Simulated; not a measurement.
**AsH₂+ (singlet): one geometry, many settings at distance As1–H3 = 1.530 Å**

Aim: run AsH₂+ (singlet) at one geometry under a spread of methods and options, and see what each costs and gives.

Computed with an electronic-structure code, Gaussian basis. Level: the settings change from run to run.

22 further runs of the same task are left out: 15 that didn't finish, 7 set aside as unsound or not needed. Runs told in other sessions of the task aren't counted.

### 1 What is computed

The geometry derives from a PBE0/def2-TZVP stationary point (not a proven minimum). One bond is set to the value named and the two fragments are kept rigid. No spin-orbit coupling is included. The filled d shell of As may be among the frozen orbitals whatever the setting's name suggests.

3 atoms, charge 1, spin multiplicity 1.

Atoms are counted from 1 here; the program's logs count them from 0.

Bond lengths: As1–H2 1.530 Å, As1–H3 1.530 Å. Angles: H2–As1–H3 91.0°.

### 2 CCSD on RHF/6-31G

in.yaml

```yaml
crystal:
  periodic: [false, false, false]
  atoms:
    - {symbol: As, position_ang: [0.000000, -0.028106, 0.000000]}
    - {symbol: H, position_ang: [0.000000, 1.044592, -1.090899]}
    - {symbol: H, position_ang: [0.000000, 1.044590, 1.090902]}
basis:
  gaussian: {orbitals: 6-31G}
total_charge: 1
magnetization: {spin_polarized: false}
correlation: {method: ccsd, electrons: valence, diis_vectors: 2}
```

Started as:

```bash
$ dft run in.yaml --threads 1 --pin off --events-out ev --progress --plain --max-ram 2393MiB
```

Standard output:

```text
Functional definition: HF
  name "HF"
  cite "Fock, Z. Phys. 61, 126 (1930) doi:10.1007/BF01340294"
  parent pbe
  exchange = exact_x
  correlation = 0
314 factors; integrals over basis functions are off by at most 5.3e-4 eV
mean field evaluation 1: about -60807.6633 eV, gradient 6.8e0 eV
mean field evaluation 2: about -60807.6856 eV, gradient 6.9e0 eV
mean field evaluation 4: about -60807.8325 eV, gradient 8.0e-1 eV
mean field evaluation 8: about -60807.8340 eV, gradient 1.9e-4 eV
mean field evaluation 16: about -60807.8340 eV, gradient 5.9e-7 eV
mean field -60807.83397609 eV, -2234.6466815912 hartree, gradient 5.9e-7 eV, S^2 0.000000; 0 other end points of the search recorded, 0 dependent functions left out; unrestricted orbitals would lower it
9 core orbitals not correlated: weight in the atoms' cores, before any rotation towards them, 1.000 or more for the frozen orbitals, at most 0.000 for the correlated occupied ones
reference -60807.83397609 eV, -2234.6466815912 hartree; 8, 8 occupied and 16, 16 virtual orbitals, 314 factors
second order -5.33158890 eV of doubles, -0.00000000 eV of singles
cycle   1  -5.31972613 eV  change    1.2e-2 eV  update   5.8e-2
cycle   2  -5.59162980 eV  change   -2.7e-1 eV  update   2.5e-2
cycle   3  -5.58027193 eV  change    1.1e-2 eV  update   7.3e-3
cycle   4  -5.58725525 eV  change   -7.0e-3 eV  update   3.0e-3
cycle   5  -5.58312616 eV  change    4.1e-3 eV  update   1.3e-3
cycle   6  -5.58367155 eV  change   -5.5e-4 eV  update   5.0e-4
cycle   7  -5.58274384 eV  change    9.3e-4 eV  update   2.2e-4
cycle   8  -5.58281027 eV  change   -6.6e-5 eV  update   8.0e-5
cycle   9  -5.58272986 eV  change    8.0e-5 eV  update   3.2e-5
cycle  10  -5.58273842 eV  change   -8.6e-6 eV  update   1.6e-5
Total energy: -60813.41671451 eV, -2234.8518434440 hartree
```

Run time: 0.39 s. Hardware: 1 thread of Arm Neoverse V1, shared host.

From the report: correlation -5.5827 eV; T1 0.007; largest double amplitude 0.09.

### 3 BCCD(T) on RHF/def2-SVPD

Changes to in.yaml since step 2:

```diff
@@ -7,5 +7,6 @@
 basis:
-  gaussian: {orbitals: 6-31G}
+  gaussian: {orbitals: def2-SVPD}
 total_charge: 1
 magnetization: {spin_polarized: false}
-correlation: {method: ccsd, electrons: valence, diis_vectors: 2}
+correlation: {method: bccd_t, electrons: outside_noble_gas}
+output: {forces: true}
```

Same command.

Standard output, shortened:

```text
Functional definition: HF
  name "HF"
  cite "Fock, Z. Phys. 61, 126 (1930) doi:10.1007/BF01340294"
  parent pbe
[...]
520 factors; integrals over basis functions are off by at most 1.0e-3 eV
[...]
mean field -60810.24417627 eV, -2234.7352548139 hartree, gradient 2.6e-6 eV, S^2 0.000000; 0 other end points of the search recorded, 0 dependent functions left out; unrestricted orbitals would lower it
14 core orbitals not correlated: weight in the atoms' cores, before any rotation towards them, 1.000 or more for the frozen orbitals, at most 0.000 for the correlated occupied ones
reference -60810.24417627 eV, -2234.7352548139 hartree; 3, 3 occupied and 37, 37 virtual orbitals, 520 factors
second order -2.51865362 eV of doubles, -0.00000000 eV of singles
cycle   1  -3.02506270 eV  change   -5.1e-1 eV  update   5.9e-2
[...]
cycle  10  -3.24945643 eV  change   -4.4e-6 eV  update   1.5e-6
perturbative correction -0.06985909 eV, -0.0025672740 hartree
[...]
Total energy: -60813.56349178 eV, -2234.8572374092 hartree
Atom 0 at     0.000000    -0.028106     0.000000 Å, force    -0.000000     0.026693     0.000000 eV/Å
Atom 1 at     0.000000     1.044592    -1.090899 Å, force    -0.000000    -0.013346    -0.042352 eV/Å
Atom 2 at     0.000000     1.044590     1.090902 Å, force     0.000000    -0.013347     0.042352 eV/Å
Dipole moment:     0.000000     0.173116     0.000000 e Å
```

It took 1.5 s on 1 thread of Arm Neoverse V1, shared host.

From the report: correlation -3.3193 eV; largest double amplitude 0.09.

### 4 CISDT/cc-pVDZ

in.yaml

```yaml
crystal:
  periodic: [false, false, false]
  atoms:
    - {symbol: As, position_ang: [0.000000, -0.028106, 0.000000]}
    - {symbol: H, position_ang: [0.000000, 1.044592, -1.090899]}
    - {symbol: H, position_ang: [0.000000, 1.044590, 1.090902]}
basis:
  gaussian: {orbitals: cc-pVDZ, fitting: {mean_field: def2-universal-jkfit}}
total_charge: 1
correlation: {active_space: {ras: {orbitals: [3, 0, 20], electrons: 6, max_holes: 3, max_particles: 3}, fixed_orbitals: true}}
accuracy: high
```

Launched as before.

Standard output:

```text
Functional definition: HF
  name "HF"
  cite "Fock, Z. Phys. 61, 126 (1930) doi:10.1007/BF01340294"
  parent pbe
  exchange = exact_x
  correlation = 0
302 factors; integrals over basis functions are off by at most 4.0e-1 eV
mean field evaluation 1: about -60816.7600 eV, gradient 6.8e0 eV
mean field evaluation 2: about -60816.9467 eV, gradient 1.6e0 eV
mean field evaluation 4: about -60816.9620 eV, gradient 5.2e-2 eV
mean field -60816.96201549 eV, -2234.9821308518 hartree, gradient 5.9e-9 eV, S^2 0.000000; 0 other end points of the search recorded, 0 dependent functions left out
reference -60816.96201549 eV, -2234.9821308518 hartree; 17, 17 occupied and 20, 20 virtual orbitals, 302 factors
state -60820.05707900 eV, -2235.0958723380 hartree
Total energy: -60820.05707900 eV, -2235.0958723380 hartree
```

Wall time 0.67 s (1 thread of Arm Neoverse V1, shared host).

From the report: 19,901 determinants.

### 5 CCSDT on RHF/cc-pVDZ

in.yaml

```yaml
crystal:
  periodic: [false, false, false]
  atoms:
    - {symbol: As, position_ang: [0.000000, -0.028106, 0.000000]}
    - {symbol: H, position_ang: [0.000000, 1.044592, -1.090899]}
    - {symbol: H, position_ang: [0.000000, 1.044590, 1.090902]}
basis:
  gaussian: {orbitals: cc-pVDZ}
total_charge: 1
magnetization: {spin_polarized: false}
correlation: {method: ccsdt, electrons: outside_noble_gas}
```

Launched as before.

Standard output, shortened:

```text
Functional definition: HF
  name "HF"
  cite "Fock, Z. Phys. 61, 126 (1930) doi:10.1007/BF01340294"
  parent pbe
[...]
713 factors; integrals over basis functions are off by at most 2.3e-7 eV
[...]
mean field -60816.96306574 eV, -2234.9821694479 hartree, gradient 3.2e-6 eV, S^2 0.000000; 0 other end points of the search recorded, 0 dependent functions left out; unrestricted orbitals would lower it
[...]
14 core orbitals not correlated: weight in the atoms' cores, before any rotation towards them, 1.000 or more for the frozen orbitals, at most 0.000 for the correlated occupied ones
reference -60816.96306574 eV, -2234.9821694479 hartree; 3, 3 occupied and 20, 20 virtual orbitals, 713 factors
second order -2.42179050 eV of doubles, -0.00000000 eV of singles
cycle   1  -2.92110123 eV  change   -5.0e-1 eV  update   6.1e-2
[...]
cycle  14  -3.22530947 eV  change   -1.3e-7 eV  update   7.1e-8
Total energy: -60820.18837521 eV, -2235.1006973845 hartree
```

It took 0.87 s on 1 thread of Arm Neoverse V1, shared host.

From the report: correlation -3.2253 eV; T1 0.012; largest double amplitude 0.10.

### 6 NEVPT2(4,5)/cc-pVDZ

Changes to in.yaml since step 5:

```diff
@@ -9,3 +9,3 @@
 total_charge: 1
-magnetization: {spin_polarized: false}
-correlation: {method: ccsdt, electrons: outside_noble_gas}
+correlation: {method: sc_nevpt2, electrons: outside_noble_gas, active_space: {window: {electrons: 4, orbitals: 5}}}
+scf: {lower_state_search: light}
```

Same command.

Standard output:

```text
Functional definition: HF
  name "HF"
  cite "Fock, Z. Phys. 61, 126 (1930) doi:10.1007/BF01340294"
  parent pbe
  exchange = exact_x
  correlation = 0
417 factors; integrals over basis functions are off by at most 7.0e-4 eV
mean field evaluation 1: about -60816.7601 eV, gradient 6.8e0 eV
mean field evaluation 2: about -60816.7607 eV, gradient 6.8e0 eV
mean field evaluation 4: about -60816.9623 eV, gradient 2.6e-1 eV
mean field evaluation 8: about -60816.9630 eV, gradient 5.2e-7 eV
mean field -60816.96302444 eV, -2234.9821679301 hartree, gradient 1.6e-6 eV, S^2 0.000000; 0 other end points of the search recorded, 0 dependent functions left out; unrestricted orbitals would lower it
reference -60816.96302444 eV, -2234.9821679301 hartree; 17, 17 occupied and 20, 20 virtual orbitals, 417 factors
state -60818.12426996 eV, -2235.0248429156 hartree
state -60818.12426996 eV, -2235.0248429156 hartree; corrected -60819.58708582 eV, -2235.0786004071 hartree
Total energy: -60819.58708582 eV, -2235.0786004071 hartree
```

Wall time 1.9 s (1 thread of Arm Neoverse V1, shared host).

From the report: 52 determinants; active occupations 1.98, 1.93, 0.06, 0.03, 0.01.

### 7 BCCD on RHF/cc-pVTZ

in.yaml

```yaml
crystal:
  periodic: [false, false, false]
  atoms:
    - {symbol: As, position_ang: [0.000000, -0.028106, 0.000000]}
    - {symbol: H, position_ang: [0.000000, 1.044592, -1.090899]}
    - {symbol: H, position_ang: [0.000000, 1.044590, 1.090902]}
basis:
  gaussian: {orbitals: cc-pVTZ}
total_charge: 1
magnetization: {spin_polarized: false}
correlation: {method: bccd, electrons: outside_noble_gas}
scf: {lower_state_search: off}
```

Launched as before.

Standard output, shortened:

```text
Functional definition: HF
  name "HF"
  cite "Fock, Z. Phys. 61, 126 (1930) doi:10.1007/BF01340294"
  parent pbe
[...]
435 factors; integrals over basis functions are off by at most 8.5e-4 eV
[...]
mean field -60818.97824779 eV, -2235.0562260223 hartree, gradient 9.9e-7 eV, S^2 0.000000; 0 other end points of the search recorded, 0 dependent functions left out
14 core orbitals not correlated: weight in the atoms' cores, before any rotation towards them, 1.000 or more for the frozen orbitals, at most 0.000 for the correlated occupied ones
reference -60818.97824779 eV, -2235.0562260223 hartree; 3, 3 occupied and 54, 54 virtual orbitals, 435 factors
second order -3.02954337 eV of doubles, -0.00000000 eV of singles
cycle   1  -3.52092966 eV  change   -4.9e-1 eV  update   5.7e-2
[...]
cycle  10  -3.73779908 eV  change   -4.2e-6 eV  update   1.8e-6
Total energy: -60822.71604688 eV, -2235.1935876050 hartree
Checks for a lower state left out: stability, starts, cluster_reference, orbital_swaps, neighbouring_geometries, increment
```

Wall time 0.84 s (1 thread of Arm Neoverse V1, shared host).

From the report: correlation -3.7378 eV; largest double amplitude 0.09.

### 8 CCSD(T) on UHF/aug-cc-pVDZ

in.yaml

```yaml
crystal:
  periodic: [false, false, false]
  atoms:
    - {symbol: As, position_ang: [0.000000, -0.028106, 0.000000]}
    - {symbol: H, position_ang: [0.000000, 1.044592, -1.090899]}
    - {symbol: H, position_ang: [0.000000, 1.044590, 1.090902]}
basis:
  gaussian: {orbitals: aug-cc-pVDZ}
total_charge: 1
magnetization: {spin_polarized: true, initial_magnetization: 0}
correlation: {method: ccsd_t, electrons: outside_noble_gas}
```

Same command.

Standard output, shortened:

```text
Functional definition: HF
  name "HF"
  cite "Fock, Z. Phys. 61, 126 (1930) doi:10.1007/BF01340294"
  parent pbe
[...]
592 factors; integrals over basis functions are off by at most 1.0e-3 eV
[...]
mean field -60817.05123604 eV, -2234.9854096464 hartree, gradient 1.2e-6 eV, S^2 0.247596; 6 other end points of the search recorded, 0 dependent functions left out
determinant -60817.05123604 eV, -2234.9854096464 hartree, with singles and doubles -60820.23574319 eV, -2235.1024381257 hartree
determinant -60815.43552626 eV, -2234.9260334072 hartree, with singles and doubles -60818.39737416 eV, -2235.0348793099 hartree
determinant -60817.01528160 eV, -2234.9840883454 hartree, with singles and doubles -60820.25969448 eV, -2235.1033183196 hartree
determinant -60817.05123604 eV, -2234.9854096464 hartree, with singles and doubles -60820.24475433 eV, -2235.1027692790 hartree
determinant -60817.01528160 eV, -2234.9840883454 hartree, with singles and doubles -60820.25120312 eV, -2235.1030062677 hartree
14 core orbitals not correlated: weight in the atoms' cores, before any rotation towards them, 1.000 or more for the frozen orbitals, at most 0.000 for the correlated occupied ones
reference -60817.01528160 eV, -2234.9840883454 hartree; 3, 3 occupied and 37, 37 virtual orbitals, 592 factors
second order -2.49766319 eV of doubles, -0.00000000 eV of singles
cycle   1  -3.23592086 eV  change    6.6e-7 eV  update   1.1e-6
perturbative correction -0.06523977 eV, -0.0023975174 hartree
Total energy: -60820.31644223 eV, -2235.1054037609 hartree
```

Wall time 3.3 s (1 thread of Arm Neoverse V1, shared host).

From the report: ⟨S²⟩ of the determinant 0.000 (pure singlet: 0.00); correlation -3.3012 eV; T1 0.012; largest double amplitude 0.09.

### 9 CCSDT/cc-pVDZ

Changes to in.yaml since step 8:

```diff
@@ -7,5 +7,8 @@
 basis:
-  gaussian: {orbitals: aug-cc-pVDZ}
+  gaussian: {orbitals: cc-pVDZ}
 total_charge: 1
 magnetization: {spin_polarized: true, initial_magnetization: 0}
-correlation: {method: ccsd_t, electrons: outside_noble_gas}
+hamiltonian: {xc: {name: B3LYP}}
+correlation: {method: ccsdt, electrons: outside_noble_gas, diis_vectors: 12}
+scf: {lower_state_search: light}
+output: {forces: true}
```

Same command.

Standard output, shortened:

```text
Functional definition: B3LYP
  name "B3LYP"
  cite "Stephens, Devlin, Chabalowski & Frisch, J. Phys. Chem. 98, 11623 (1994) doi:10.1021/j100096a001"
  cite "Becke, Phys. Rev. A 38, 3098 (1988) doi:10.1103/PhysRevA.38.3098"
  cite "Lee, Yang & Parr, Phys. Rev. B 37, 785 (1988) doi:10.1103/PhysRevB.37.785"
  cite "Vosko, Wilk & Nusair, Can. J. Phys. 58, 1200 (1980) doi:10.1139/p80-159"
[...]
713 factors; integrals over basis functions are off by at most 2.3e-7 eV
[...]
mean field -60863.81699032 eV, -2236.7040194174 hartree, gradient 3.1e-6 eV, S^2 0.000000; 2 other end points of the search recorded, 0 dependent functions left out
14 core orbitals not correlated: weight in the atoms' cores, before any rotation towards them, 1.000 or more for the frozen orbitals, at most 0.000 for the correlated occupied ones
reference -60816.66537544 eV, -2234.9712295311 hartree; 3, 3 occupied and 20, 20 virtual orbitals, 713 factors
second order -2.52750363 eV of doubles, -0.12265698 eV of singles
cycle   1  -3.10604669 eV  change   -4.6e-1 eV  update   5.7e-2
[...]
cycle  13  -3.37985441 eV  change   -3.4e-7 eV  update   2.1e-7
[...]
Total energy: -60820.04522985 eV, -2235.0954368897 hartree
Atom 0 at     0.000000    -0.028106     0.000000 Å, force    -0.000000    -0.013192    -0.000000 eV/Å
Atom 1 at     0.000000     1.044592    -1.090899 Å, force     0.000000     0.006596    -0.075873 eV/Å
Atom 2 at     0.000000     1.044590     1.090902 Å, force     0.000000     0.006596     0.075873 eV/Å
Dipole moment:     0.000000     0.189957     0.000000 e Å
```

Wall time 7 s (1 thread of Arm Neoverse V1, shared host).

From the report: ⟨S²⟩ of the determinant 0.000 (pure singlet: 0.00); correlation -3.3799 eV; T1 0.014; largest double amplitude 0.10. The orbitals are Kohn-Sham ones, so correlation energy and T1 don't compare with those on Hartree-Fock orbitals.

### 10 MRCISD+Q(relaxed)(2,5)/cc-pVDZ

in.yaml

```yaml
crystal:
  periodic: [false, false, false]
  atoms:
    - {symbol: As, position_ang: [0.000000, -0.028106, 0.000000]}
    - {symbol: H, position_ang: [0.000000, 1.044592, -1.090899]}
    - {symbol: H, position_ang: [0.000000, 1.044590, 1.090902]}
basis:
  gaussian: {orbitals: cc-pVDZ}
total_charge: 1
correlation: {method: fic_mrcisd_q_relaxed, electrons: valence, active_space: {window: {electrons: 2, orbitals: 5}}}
```

The command is unchanged.

Standard output, shortened:

```text
Functional definition: HF
  name "HF"
  cite "Fock, Z. Phys. 61, 126 (1930) doi:10.1007/BF01340294"
  parent pbe
[...]
417 factors; integrals over basis functions are off by at most 7.0e-4 eV
[...]
mean field -60816.96302444 eV, -2234.9821679301 hartree, gradient 1.6e-6 eV, S^2 0.000000; 0 other end points of the search recorded, 0 dependent functions left out; unrestricted orbitals would lower it
reference -60816.96302444 eV, -2234.9821679301 hartree; 17, 17 occupied and 20, 20 virtual orbitals, 417 factors
state -60817.80802540 eV, -2235.0132211425 hartree
contracted CI cycle   1: correlation 0.00000000 eV, 0.0000000000 hartree, residual 1.35e1 eV
contracted CI cycle   2: correlation -2.49942619 eV, -0.0918522183 hartree, residual 3.21e0 eV
contracted CI cycle   3: correlation -2.66084770 eV, -0.0977843493 hartree, residual 1.17e0 eV
contracted CI cycle   4: correlation -2.68614901 eV, -0.0987141552 hartree, residual 4.43e-1 eV
contracted CI cycle   5: correlation -2.69016562 eV, -0.0988617630 hartree, residual 1.80e-1 eV
contracted CI cycle   6: correlation -2.69072676 eV, -0.0988823846 hartree, residual 5.79e-2 eV
contracted CI cycle   7: correlation -2.69078974 eV, -0.0988846990 hartree, residual 2.10e-2 eV
contracted CI cycle   8: correlation -2.69079956 eV, -0.0988850598 hartree, residual 8.69e-3 eV
contracted CI cycle   9: correlation -2.69080152 eV, -0.0988851320 hartree, residual 4.06e-3 eV
contracted CI cycle  10: correlation -2.69080194 eV, -0.0988851475 hartree, residual 1.99e-3 eV
state -60817.80802540 eV, -2235.0132211425 hartree; corrected -60820.64519221 eV, -2235.1174850996 hartree
Total energy: -60820.64519221 eV, -2235.1174850996 hartree
```

It took 1.8 s on 1 thread of Arm Neoverse V1, shared host.

From the report: 11 determinants; active occupations 1.93, 0.05, 0.01, 0.01, 0.00.

### 11 The runs in one table

Where basis and cores are those of an earlier FCI/cc-pVDZ run (-60820.1916 eV), and the records show the same count of frozen orbitals and kind of state, the miss against it is given; a blank cell means that this couldn't be shown.

```csv
level,correlated,functions,energy (eV),from FCI (meV),time
CCSD on RHF/6-31G,valence,33,-60813.4167,,0.39 s
BCCD(T) on RHF/def2-SVPD,outside noble gas,54,-60813.5635,,1.5 s
CISDT/cc-pVDZ,outside noble gas,37,-60820.0571,134.5,0.67 s
CCSDT on RHF/cc-pVDZ,outside noble gas,37,-60820.1884,3.2,0.87 s
"NEVPT2(4,5)/cc-pVDZ",outside noble gas,37,-60819.5871,604.5,1.9 s
BCCD on RHF/cc-pVTZ,outside noble gas,71,-60822.7160,,0.84 s
CCSD(T) on UHF/aug-cc-pVDZ,outside noble gas,54,-60820.3164,,3.3 s
CCSDT/cc-pVDZ (on B3LYP orbitals),outside noble gas,37,-60820.0452,146.3,7 s
"MRCISD+Q(relaxed)(2,5)/cc-pVDZ",valence,37,-60820.6452,,1.8 s
```

### 12 Outcome

```
quantity                                   value
    runs                                       9
quickest               CCSD on RHF/6-31G, 0.39 s
 slowest  CCSDT/cc-pVDZ (on B3LYP orbitals), 7 s
```

In words: Total energies in different bases, with other cores or another treatment of relativity can't be set against each other. «valence» and «outside noble gas» are the program's key words; the logs give how many orbitals each freezes, and for Ga to Kr the 3d shell needn't follow the word's plain sense. CCSDT/cc-pVDZ (on B3LYP orbitals) took 18 times as long as CCSD on RHF/6-31G; the jobs differ in more than the method. Among the correlated runs with a miss given, it spans +3 to +604 meV. Cores frozen from Kohn-Sham orbitals shift the total energy.
